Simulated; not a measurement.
# TiBe2: from a guess to a relaxed structure, part 3 of 3

The task: take a trial cell of TiBe2 to zero force and stress.

DFT PBE, scalar-relativistic, plane waves, PAW. The steps go on from the part before.

**5. Relaxation on the finer mesh**

The end of the coarse run is made exact in the group found at a tolerance of 0.06 Å and reduced to its primitive cell, now 3 atoms.

File input.yaml:

```yaml
crystal:
  lattice:
    - [-1.2973279162, 1.9153361167, 3.5321296984]
    - [1.2973279162, -1.9153361167, 3.5321296984]
    - [1.2973279162, 1.9153361167, -3.5321296984]
  atoms:
    - { symbol: Ti, position: [0.0, 0.0, 0.0] }
    - { symbol: Be, position: [0.3428917395, 0.3428917395, 0.0] }
    - { symbol: Be, position: [0.6571082605, 0.6571082605, 0.0] }
basis:
  ecutwfc: 420
kpoints:
  mp_grid: { grid: [22, 22, 22] }
hamiltonian:
  xc: pbe
scf:
  occupations: { method: gaussian, width: 0.1 }
output:
  forces: true
  stress: true
  eigenvalues: true
relax:
  adjacent_minimum: "off"
  f_tol: 0.01
  max_steps: 80
  cell: { stress_tol: 0.05 }
```

Started as:

```
$ dft run input.yaml --threads 1 --pin off --max-ram 2560MiB --backend cpu --events-out ev --progress --plain --runs-dir out
```

Standard output:

```text
Warning: RAYON_NUM_THREADS=1 ignored (pool sized by the plan → 1); use --threads N
Engine: dft, aarch64-unknown-linux-gnu
Pseudopotentials: kind: paw
Pseudopotential: Ti, paw, valence charge 12, recommended cutoff 420 eV (normal), Ti.paw
Pseudopotential: Be, paw, valence charge 2, recommended cutoff 420 eV (normal), Be.paw
Functional definition: PBE
  parameter kappa = 0.804
  parameter beta = 0.06672455060314922
  exchange = pbe_x(kappa = kappa, mu = beta*pi^2/3)
  correlation = pbe_c(beta = beta)
Crystal: 3 atoms, lattice volume = 35.107 Å³
Basis set: ecut = 420 eV, 689 PW (Γ), exchange–correlation on 60×60×60 points (8 copies of the dense FFT grid, shifted against one another)
Bands: 12, of which v1, the nominal top of the filled ones, is band 8 counted from 1 (7 counted from 0)
Symmetry: 8 space group operations
Space group: Immm (ITA 71), of the structure as read, at distance tolerance 3.3e-5 Å
k-points: 1530 of 10648
Non-local potential: Ti, projectors of the file, l = 0: 3, l = 1: 2, l = 2: 3, l = 3: 1
Non-local potential: Be, projectors of the file, l = 0: 2, l = 1: 2, l = 2: 1
PAW form: soft (Blöchl's): semilocal exchange-correlation on the pseudo side does not see the compensation charge
PAW one-centre angular grid: Ti, 590 points (default); XC on 64 Gauss nodes
PAW one-centre angular grid: Be, 110 points (default); XC on 64 Gauss nodes
Initial density: superposition of atomic densities (neutral atoms: chi_scale 0, normalization atom), corrected by the library's trained network
Initial wavefunctions: pseudopotential atomic-orbital guess
Functional: x = pbe(κ = 0.804, μ = 0.2195149727645171), c = pbe(β = 0.06672455060314922)
SCF iter   1: F=—  HF=-2684.432773 eV  |F-HF|=—  |Δ(HF+E_count)|=         —  Δρ=9.36e-3  dr2=2.27e-2  ethr=1.77e-3  ⟨swp⟩=5.0  Hψ=98313  notcnv=0
preconditioner: auto → none  [metal: Δε(μ)=0.001 eV  Ē_g=4.742 eV  σ=0.100 eV  W_gap=0.01  n_scr=6 (ndim 8)  ℏωp=17.7 eV  f_vac=0.000  D(μ)=1.61/eV (n_scr^D=10)  sad-step TF]
SCF iter   2: F=—  HF=-2684.429396 eV  |F-HF|=—  |Δ(HF+E_count)|=   3.38e-3  Δρ=5.16e-3  dr2=7.88e-3  ethr=1.42e-4  ⟨swp⟩=1.0  Hψ=30600  notcnv=0
SCF iter   3: F=—  HF=-2684.428333 eV  |F-HF|=—  |Δ(HF+E_count)|=   1.06e-3  Δρ=4.08e-4  dr2=4.71e-5  ethr=4.93e-5  ⟨swp⟩=2.0  Hψ=22458  notcnv=0
SCF iter   4: F=—  HF=-2684.428324 eV  |F-HF|=—  |Δ(HF+E_count)|=   9.21e-6  Δρ=1.10e-4  dr2=4.05e-6  ethr=2.95e-7  ⟨swp⟩=2.3  Hψ=25952  notcnv=0
SCF iter   5: F=—  HF=-2684.428324 eV  |F-HF|=—  |Δ(HF+E_count)|=   1.12e-7  Δρ=2.40e-5  dr2=2.56e-7  ethr=2.53e-8  ⟨swp⟩=2.2  Hψ=24425  notcnv=0
SCF iter   6: F=-2684.428324 eV  HF=-2684.428324 eV  |F-HF|=1.33e-9  |Δ(HF+E_count)|=   6.87e-8  Δρ=5.29e-6  dr2=5.48e-9  ethr=6.25e-10  ⟨swp⟩=4.7  Hψ=67379  notcnv=0
SCF 1 converged in 6 iterations: F = -2684.428324 eV  dr2 = 5.48e-9
relax step   1: F+E_penalty+E_count = -2684.42832431 eV  Δ(F+E_penalty+E_count) = +0.000e0 eV  max|allowed force component| = 9.521e-2 eV/Å  Δτ_max = 0.0000 Å  P = +0.206 GPa  Ω = 35.107 Å³  (6 SCF iters, dr2 threshold 1.00e-7 eV, accepted)
Crystal: 3 atoms, lattice volume = 35.231 Å³
Initial density: handed on by an earlier stage of this run
Initial wavefunctions: those handed on with the density
iter 1 solved again at ethr=5.22e-6 eV; its pass at ethr=3.10e-3 eV (dr2=8.36e-4 eV) is discarded
SCF iter   1: F=—  HF=-2684.430710 eV  |F-HF|=—  |Δ(HF+E_count)|=         —  Δρ=1.24e-3  dr2=8.90e-4  ethr=5.22e-6  ⟨swp⟩=2.0  Hψ=120191  notcnv=0
preconditioner: auto → none  [metal: Δε(μ)=0.000 eV  Ē_g=4.749 eV  σ=0.100 eV  W_gap=0.00  n_scr=6 (ndim 8)  ℏωp=17.7 eV  f_vac=0.000  D(μ)=1.60/eV (n_scr^D=10)]
SCF iter   2: F=—  HF=-2684.430471 eV  |F-HF|=—  |Δ(HF+E_count)|=   2.39e-4  Δρ=3.43e-4  dr2=2.15e-5  ethr=5.22e-6  ⟨swp⟩=2.0  Hψ=23729  notcnv=0
SCF iter   3: F=—  HF=-2684.430457 eV  |F-HF|=—  |Δ(HF+E_count)|=   1.40e-5  Δρ=1.40e-4  dr2=3.22e-6  ethr=1.34e-7  ⟨swp⟩=1.3  Hψ=19226  notcnv=0
iter 4 did not close the SCF: its close was put off for the readings that it lacked (scf_convergence_deferred on its scf_iter line)
SCF iter   4: F=-2684.430457 eV  HF=-2684.430457 eV  |F-HF|=1.71e-9  |Δ(HF+E_count)|=   3.95e-7  Δρ=1.58e-5  dr2=3.51e-8  ethr=2.01e-8  ⟨swp⟩=1.0  Hψ=18387  notcnv=0
iter 5 did not close the SCF: its close was put off for the readings that it lacked (scf_convergence_deferred on its scf_iter line)
SCF iter   5: F=-2684.430457 eV  HF=-2684.430457 eV  |F-HF|=4.46e-10  |Δ(HF+E_count)|=   4.34e-9  Δρ=2.14e-6  dr2=1.25e-9  ethr=2.19e-10  ⟨swp⟩=2.3  Hψ=27613  notcnv=0
SCF iter   6: F=-2684.430457 eV  HF=-2684.430457 eV  |F-HF|=1.59e-11  |Δ(HF+E_count)|=  9.14e-11  Δρ=5.16e-7  dr2=5.80e-11  ethr=7.79e-12  ⟨swp⟩=1.0  Hψ=50249  notcnv=0
SCF 2 converged in 6 iterations: F = -2684.430457 eV  dr2 = 5.80e-11
relax step   2: F+E_penalty+E_count = -2684.43045722 eV  Δ(F+E_penalty+E_count) = -2.133e-3 eV  max|allowed force component| = 3.017e-2 eV/Å  Δτ_max = 0.0082 Å  P = -0.033 GPa  Ω = 35.231 Å³  energy of the carried Pulay correction = -1.953e-5 eV  (6 SCF iters, dr2 threshold 3.00e-7 eV, accepted)
Crystal: 3 atoms, lattice volume = 35.253 Å³
Basis set: ecut = 420 eV, 697 PW (Γ), exchange–correlation on 60×60×60 points (8 copies of the dense FFT grid, shifted against one another)
iter 1 solved again at ethr=1.46e-6 eV; its pass at ethr=3.10e-3 eV (dr2=2.34e-4 eV) is discarded
SCF iter   1: F=—  HF=-2684.430853 eV  |F-HF|=—  |Δ(HF+E_count)|=         —  Δρ=6.90e-4  dr2=2.43e-4  ethr=1.46e-6  ⟨swp⟩=2.0  Hψ=118713  notcnv=0
preconditioner: auto → none  [metal: Δε(μ)=0.004 eV  Ē_g=4.743 eV  σ=0.100 eV  W_gap=0.02  n_scr=6 (ndim 8)  ℏωp=17.7 eV  f_vac=0.000  D(μ)=1.56/eV (n_scr^D=10)]
SCF iter   2: F=—  HF=-2684.430779 eV  |F-HF|=—  |Δ(HF+E_count)|=   7.35e-5  Δρ=2.31e-4  dr2=9.49e-6  ethr=1.46e-6  ⟨swp⟩=2.0  Hψ=23790  notcnv=0
SCF iter   3: F=—  HF=-2684.430778 eV  |F-HF|=—  |Δ(HF+E_count)|=   8.99e-7  Δρ=8.71e-5  dr2=1.18e-6  ethr=5.93e-8  ⟨swp⟩=1.3  Hψ=19140  notcnv=0
iter 4 did not close the SCF: its close was put off for the readings that it lacked (scf_convergence_deferred on its scf_iter line)
SCF iter   4: F=-2684.430778 eV  HF=-2684.430778 eV  |F-HF|=1.39e-9  |Δ(HF+E_count)|=   8.63e-8  Δρ=1.20e-5  dr2=1.84e-8  ethr=7.39e-9  ⟨swp⟩=1.1  Hψ=18599  notcnv=0
iter 5 did not close the SCF: its close was put off for the readings that it lacked (scf_convergence_deferred on its scf_iter line)
SCF iter   5: F=-2684.430778 eV  HF=-2684.430778 eV  |F-HF|=3.10e-10  |Δ(HF+E_count)|=   2.99e-9  Δρ=1.34e-6  dr2=4.71e-10  ethr=1.15e-10  ⟨swp⟩=2.4  Hψ=27325  notcnv=0
SCF iter   6: F=-2684.430778 eV  HF=-2684.430778 eV  |F-HF|=9.09e-13  |Δ(HF+E_count)|=  6.78e-11  Δρ=2.39e-7  dr2=1.10e-11  ethr=2.94e-12  ⟨swp⟩=1.0  Hψ=54086  notcnv=0
SCF 3 converged in 6 iterations: F = -2684.430778 eV  dr2 = 1.10e-11
relax step   3: F+E_penalty+E_count = -2684.43077837 eV  Δ(F+E_penalty+E_count) = -3.211e-4 eV  max|allowed force component| = 3.454e-3 eV/Å  Δτ_max = 0.0051 Å  P = -0.024 GPa  Ω = 35.253 Å³  energy of the carried Pulay correction = -2.299e-5 eV  (6 SCF iters, dr2 threshold 3.00e-7 eV, accepted)
Crystal: 3 atoms, lattice volume = 35.243 Å³
iter 1 solved again at ethr=7.35e-9 eV; its pass at ethr=3.10e-3 eV (dr2=1.18e-6 eV) is discarded
SCF iter   1: F=—  HF=-2684.430793 eV  |F-HF|=—  |Δ(HF+E_count)|=         —  Δρ=4.71e-5  dr2=1.15e-6  ethr=7.35e-9  ⟨swp⟩=2.0  Hψ=116186  notcnv=0
preconditioner: auto → none  [metal: Δε(μ)=0.001 eV  Ē_g=4.741 eV  σ=0.100 eV  W_gap=0.01  n_scr=6 (ndim 8)  ℏωp=17.7 eV  f_vac=0.000  D(μ)=1.57/eV (n_scr^D=10)]
SCF iter   2: F=—  HF=-2684.430784 eV  |F-HF|=—  |Δ(HF+E_count)|=   8.58e-6  Δρ=1.73e-5  dr2=5.01e-8  ethr=7.20e-9  ⟨swp⟩=2.0  Hψ=23845  notcnv=0
iter 3 did not close the SCF: its close was put off for the readings that it lacked (scf_convergence_deferred on its scf_iter line)
SCF iter   3: F=-2684.430784 eV  HF=-2684.430784 eV  |F-HF|=8.82e-10  |Δ(HF+E_count)|=   3.96e-9  Δρ=6.24e-6  dr2=5.66e-9  ethr=3.13e-10  ⟨swp⟩=1.6  Hψ=21229  notcnv=0
iter 4 did not close the SCF: its close was put off for the readings that it lacked (scf_convergence_deferred on its scf_iter line)
SCF iter   4: F=-2684.430784 eV  HF=-2684.430784 eV  |F-HF|=3.14e-11  |Δ(HF+E_count)|=  9.70e-10  Δρ=9.28e-7  dr2=1.01e-10  ethr=3.54e-11  ⟨swp⟩=1.3  Hψ=19947  notcnv=0
iter 5 did not close the SCF: its close was put off for the readings that it lacked (scf_convergence_deferred on its scf_iter line)
SCF iter   5: F=-2684.430784 eV  HF=-2684.430784 eV  |F-HF|=4.55e-12  |Δ(HF+E_count)|=  4.27e-11  Δρ=1.43e-7  dr2=6.57e-12  ethr=1.00e-12  ⟨swp⟩=2.4  Hψ=24275  notcnv=0
SCF iter   6: F=-2684.430784 eV  HF=-2684.430784 eV  |F-HF|=0.00e0  |Δ(HF+E_count)|=    0.00e0  Δρ=2.18e-8  dr2=1.14e-13  ethr=1.00e-12  ⟨swp⟩=1.1  Hψ=43055  notcnv=0
SCF 4 converged in 6 iterations: F = -2684.430784 eV  dr2 = 1.14e-13
relax step   4: F+E_penalty+E_count = -2684.43078393 eV  Δ(F+E_penalty+E_count) = -5.563e-6 eV  max|allowed force component| = 4.288e-4 eV/Å  Δτ_max = 0.0005 Å  P = +0.000 GPa  Ω = 35.243 Å³  energy of the carried Pulay correction = -2.138e-5 eV  (6 SCF iters, dr2 threshold 6.33e-9 eV, accepted)
Initial wavefunctions: pseudopotential atomic-orbital guess (no wavefunctions were taken with the density)
iter 1 solved again at ethr=2.35e-8 eV; its pass at ethr=3.10e-3 eV (dr2=3.76e-6 eV) is discarded
SCF iter   1: F=—  HF=-2684.430807 eV  |F-HF|=—  |Δ(HF+E_count)|=         —  Δρ=6.83e-5  dr2=3.54e-8  ethr=2.35e-8  ⟨swp⟩=2.8  Hψ=144718  notcnv=0
preconditioner: auto → none  [metal: Δε(μ)=0.001 eV  Ē_g=4.741 eV  σ=0.100 eV  W_gap=0.01  n_scr=6 (ndim 8)  ℏωp=17.7 eV  f_vac=0.000  D(μ)=1.56/eV (n_scr^D=10)]
SCF iter   2: F=—  HF=-2684.430802 eV  |F-HF|=—  |Δ(HF+E_count)|=   4.96e-6  Δρ=3.41e-5  dr2=8.88e-9  ethr=2.21e-10  ⟨swp⟩=1.2  Hψ=19453  notcnv=0
SCF iter   3: F=—  HF=-2684.430803 eV  |F-HF|=—  |Δ(HF+E_count)|=   8.25e-7  Δρ=1.38e-6  dr2=7.34e-10  ethr=5.55e-11  ⟨swp⟩=1.3  Hψ=19794  notcnv=0
iter 4 did not close the SCF: its close was put off for the readings that it lacked (scf_convergence_deferred on its scf_iter line)
SCF iter   4: F=-2684.430803 eV  HF=-2684.430803 eV  |F-HF|=9.55e-12  |Δ(HF+E_count)|=  2.88e-10  Δρ=2.07e-7  dr2=1.91e-11  ethr=4.59e-12  ⟨swp⟩=2.1  Hψ=23526  notcnv=0
iter 5 did not close the SCF: its close was put off for the readings that it lacked (scf_convergence_deferred on its scf_iter line)
SCF iter   5: F=-2684.430803 eV  HF=-2684.430803 eV  |F-HF|=0.00e0  |Δ(HF+E_count)|=  4.55e-13  Δρ=5.20e-8  dr2=9.25e-13  ethr=1.00e-12  ⟨swp⟩=1.0  Hψ=18360  notcnv=0
iter 6 did not close the SCF: its close was put off for the readings that it lacked (scf_convergence_deferred on its scf_iter line)
SCF iter   6: F=-2684.430803 eV  HF=-2684.430803 eV  |F-HF|=9.09e-13  |Δ(HF+E_count)|=  9.09e-13  Δρ=8.23e-9  dr2=2.15e-14  ethr=1.00e-12  ⟨swp⟩=1.0  Hψ=18360  notcnv=0
iter 7 did not close the SCF: its close was put off for the readings that it lacked (scf_convergence_deferred on its scf_iter line)
SCF iter   7: F=-2684.430803 eV  HF=-2684.430803 eV  |F-HF|=0.00e0  |Δ(HF+E_count)|=  9.09e-13  Δρ=2.02e-9  dr2=1.27e-15  ethr=1.00e-12  ⟨swp⟩=1.0  Hψ=18360  notcnv=0
SCF iter   8: F=-2684.430803 eV  HF=-2684.430803 eV  |F-HF|=9.09e-13  |Δ(HF+E_count)|=  4.55e-13  Δρ=3.02e-10  dr2=1.32e-17  ethr=1.00e-12  ⟨swp⟩=2.0  Hψ=47161  notcnv=0
SCF 5 converged in 8 iterations: F = -2684.430803 eV  dr2 = 1.32e-17
relax step   5: F+E_penalty+E_count = -2684.43080277 eV  Δ(F+E_penalty+E_count) = -1.884e-5 eV  max|allowed force component| = 4.175e-4 eV/Å  Δτ_max = 0.0000 Å  P = +0.000 GPa  Ω = 35.243 Å³  stress off target by 7.39e-3 GPa  SCF on the basis re-selected at this cell (its energy is not comparable with the rows above)  (8 SCF iters)
basis re-selected at this cell: Δ(F+E_penalty+E_count) = -1.884e-5 eV, ΔP = -0.000 GPa vs the last step (what re-selecting the basis moved, of the pressure what is left beyond the Pulay correction that the steps carried, after the strain that the cell walked since its last selection, with what the two solves' SCF thresholds leave and, on support functions, any second-order correction that the steps lacked; it is no measure of the basis error at this ecutwfc). This SCF's stress stands 7.39e-3 GPa from its target on what of the cell is left free (relax.cell.stress_tol is 5.00e-2 GPa) and its largest allowed force component is 4.18e-4 eV/Å (relax.f_tol is 1.00e-2 eV/Å): within both
SCF converged after 8 iterations
Free energy (F): -2684.430803 eV
Harris-Foulkes:  -2684.430803 eV  (|F-HF|=9.09e-13)
Internal energy: -2684.422979 eV  (E = F + TS)
E sigma→0 (E₀):  -2684.426891 eV
Entropy (-TS):   -0.007824 eV (-2.608 meV/atom)
Fermi energy:    10.036884 eV
--- Per-component energies (eV) ---
  E_band       = -174.462472
  E_kinetic    = 312.514856
  E_local      = -1098.848746  (includes V_loc(G=0)·N_el)
  E_nonlocal   = 18.226497
  E_hartree    = 465.430982
  E_xc         = -136.073433
  E_vxc        = -162.358481  (∫ρ·V_xc dr)
  E_paw        = -1167.407980  (= ΣΔE_a)
  E_vpaw       = -174.858686  (= ΣTr[D̂ρ^β])
  E_aug_tail   = 0.000125  (compensation charges beyond the density's cutoff)
  E_ewald      = -1078.265279
  E_smearing   = -0.007824  (= −TS)
  E_closure    = 0.000000  (closes the sum)
  Σ components = -2684.430803   (vs F -2684.430803, Δ=0.00e0)
--- Forces (eV/Å), atoms counted from 1 ---
  atom   1  Ti    -0.00000000     0.00000000    -0.00000000
  atom   2  Be     0.00000000     0.00000000    -0.00041754
  atom   3  Be    -0.00000000    -0.00000000     0.00041754
  max |Σ_I F_I| component: 2.96e-31 eV/Å
--- Stress (GPa, compression-positive) ---
        0.003078      -0.000000       0.000000
       -0.000000       0.005164      -0.000000
        0.000000      -0.000000      -0.007387
  P = ⅓ Tr σ = 0.0003 GPa (0.003 kbar)
--- Band table (eV; the first three rows and the last of 1530) ---
  k-point 0: bands = ["-46.6415", "-23.0693", "-22.9641", "-22.2871", "1.4712", "6.9496", "7.8997", "9.0641", "12.5096", "12.8760", "13.0685", "13.5406"]
  k-point 1: bands = ["-46.6388", "-23.0672", "-22.9624", "-22.3062", "1.5329", "6.9987", "7.8948", "9.1141", "12.2990", "12.3004", "13.5734", "13.6168"]
  k-point 2: bands = ["-46.6309", "-23.0612", "-22.9574", "-22.3617", "1.7165", "7.1404", "7.8786", "9.2594", "11.6382", "11.8548", "13.7307", "14.0046"]
  k-point 1529: bands = ["-46.6405", "-23.0925", "-22.9702", "-22.2885", "3.8623", "4.1425", "8.6799", "9.0032", "10.2314", "10.6306", "12.9229", "12.9332"]
--- Relaxed structure (4 steps of the walk, 4 accepted, 1 SCFs on fresh bases) ---
  F+E_penalty+E_count = -2684.43080277 eV   max|allowed force component| = 4.175e-4 eV/Å   (the final SCF, on the basis selected at the relaxed cell)
  cell:  # Å, volume = 35.2426 Å³
    - [-1.3066549097600275, 1.9175043366239717, 3.5164970047614825]
    - [1.3066549097600275, -1.9175043366239717, 3.5164970047614825]
    - [1.3066549097600275, 1.9175043366239717, -3.5164970047614825]
  atoms:
    - { symbol: Ti, position: [0.0, 0.0, 0.0] }
    - { symbol: Be, position: [0.3447070261968469, 0.3447070261968469, 0.0] }
    - { symbol: Be, position: [0.6552929738031532, 0.6552929738031532, 0.0] }
```

It took 6.4 min on 1 thread of Arm Neoverse N1, shared host; peak memory 0.96 GiB.

The steps of the relaxation:

```
step  energy from step 1 (eV/cell)  largest force component (eV/Å)  pressure (GPa)  volume (Å³)
   1                        0.0000                          0.0952            0.21        35.11
   2                       -0.0021                          0.0302           -0.03        35.23
   3                       -0.0025                          0.0035           -0.02        35.25
   4                       -0.0025                          0.0004            0.00        35.24
   5                       -0.0025                          0.0004            0.00        35.24
```

Step 1 is the start. Step 5 repeats the geometry before it on a plane-wave basis chosen anew for that cell, so its energy need not be comparable with the rows above.

Lengths and angles in the start's conventional setting:

|  | before | after | change |
| --- | --- | --- | --- |
| a (Å) | 2.595 | 2.613 | +0.7 % |
| b (Å) | 3.831 | 3.835 | +0.1 % |
| c (Å) | 7.064 | 7.033 | -0.4 % |
| volume (Å³/atom) | 11.70 | 11.75 | +0.4 % |
| shortest distance (Å) | 2.220 | 2.184 | -1.6 % |
| space group (0.01 Å) | Immm | Immm | same |

The run keeps the 8 symmetry operations of the start, so it could not have lowered the symmetry.

**6. A further run, with the input changed**

File input.yaml:

```yaml
crystal:
  lattice:
    - [-1.3066549098, 1.9175043366, 3.5164970048]
    - [1.3066549098, -1.9175043366, 3.5164970048]
    - [1.3066549098, 1.9175043366, -3.5164970048]
  atoms:
    - { symbol: Ti, position: [0.0, 0.0, 0.0] }
    - { symbol: Be, position: [0.3447070262, 0.3447070262, 0.0] }
    - { symbol: Be, position: [0.6552929738, 0.6552929738, 0.0] }
basis:
  ecutwfc: "50 eV"
kpoints:
  mp_grid: { grid: [22, 22, 22] }
hamiltonian:
  xc: pbe
scf:
  occupations: { method: gaussian, width: 0.1 }
  max_iter: 80
output:
  forces: true
  eigenvalues: true
  stress: true
```

Started as:

```
$ dft run input.yaml --threads 1 --pin off --max-ram 2560MiB --backend cpu --events-out ev --progress --plain --runs-dir out
```

Standard output (excerpt; [...] marks lines left out):

```text
Warning: basis.ecutwfc = 50 eV is below the records' recommended 420 eV, and the density's cutoff is lower with it unless basis.ecutrho_ratio is high enough to keep the records' density cutoff: compare with a run at a higher cutoff
Warning: RAYON_NUM_THREADS=1 ignored (pool sized by the plan → 1); use --threads N
[...]
[... 4 set-up lines as earlier in the session ...]
[...]
--- Forces (eV/Å), atoms counted from 1 ---
  atom   1  Ti     0.00000000     0.00000000     0.00000000
  atom   2  Be     0.00000000     0.00000000     0.78306699
  atom   3  Be    -0.00000000     0.00000000    -0.78306699
[...]
--- Stress (GPa, compression-positive) ---
     -117.730984       0.000000       0.000000
        0.000000     -28.005537      -0.000000
        0.000000      -0.000000       2.046643
  P = ⅓ Tr σ = -47.8966 GPa (-478.966 kbar)
--- Band table (eV; the first three rows and the last of 1530) ---
  k-point 0: bands = ["-93.2384", "-30.1408", "-30.0576", "-19.4799", "4.1499", "10.5683", "11.4965", "12.8638", "17.4910", "19.6667", "20.0440", "20.0676"]
[...]
```

It took 15 s on 1 thread of Arm Neoverse N1, shared host; peak memory 0.39 GiB.

**7. Can this result be trusted?**

This run ends as converged, with warnings (cutoff below recommended). It gives a pressure of -48 GPa, far from the sound run.

The suspect setting: basis.ecutwfc is 50 eV. The cutoff lies far under what these potentials need. The potentials' recommended cutoff is 420 eV.

The way back: set basis.ecutwfc to 420.

```
    run     ending    energy change  pressure (GPa)  gap (eV)  force (eV/Å)  cycles     time
 step 5  converged                0             0.0      0.00          0.00       -  6.4 min
altered  converged  +101.35 eV/atom           -47.9      0.00          0.78       9     15 s
```

Changing the cutoff moves the energy by +101.35 eV/atom, and the pressure goes from 0.0 to -47.9 GPa and the largest force goes from 0.00 to 0.78 eV/Å. The lower cutoff gives the higher energy: the smaller basis describes the state less well. The log warns that the cutoff is under what these potentials recommend, so the shift is basis error.

**8. Results**

The summary covers parts 1 to 3. Changes of volume or cell count from the first structure of part 1.

| quantity | value |
| --- | --- |
| symmetry at the end (tolerance 0.05 Å) | space group Immm (No. 71) |
| conventional cell | a = 2.613 Å, b = 3.835 Å, c = 7.033 Å, α = 90.00°, β = 90.00°, γ = 90.00° |
| volume | 11.75 Å³/atom |
| energy over the elements | +0.26 eV/atom |
| gap on the mesh | none (metal) |

**Reading.** The symmetry goes from space group Pnnm (No. 58) to space group Immm (No. 71), and the volume per atom grows by 40.1 % from the first guess. The formation energy is positive, so the separate elements lie lower. No finished test with a distortion of lower symmetry is shown, so the end may be a saddle point. Other magnetic orders were not searched.
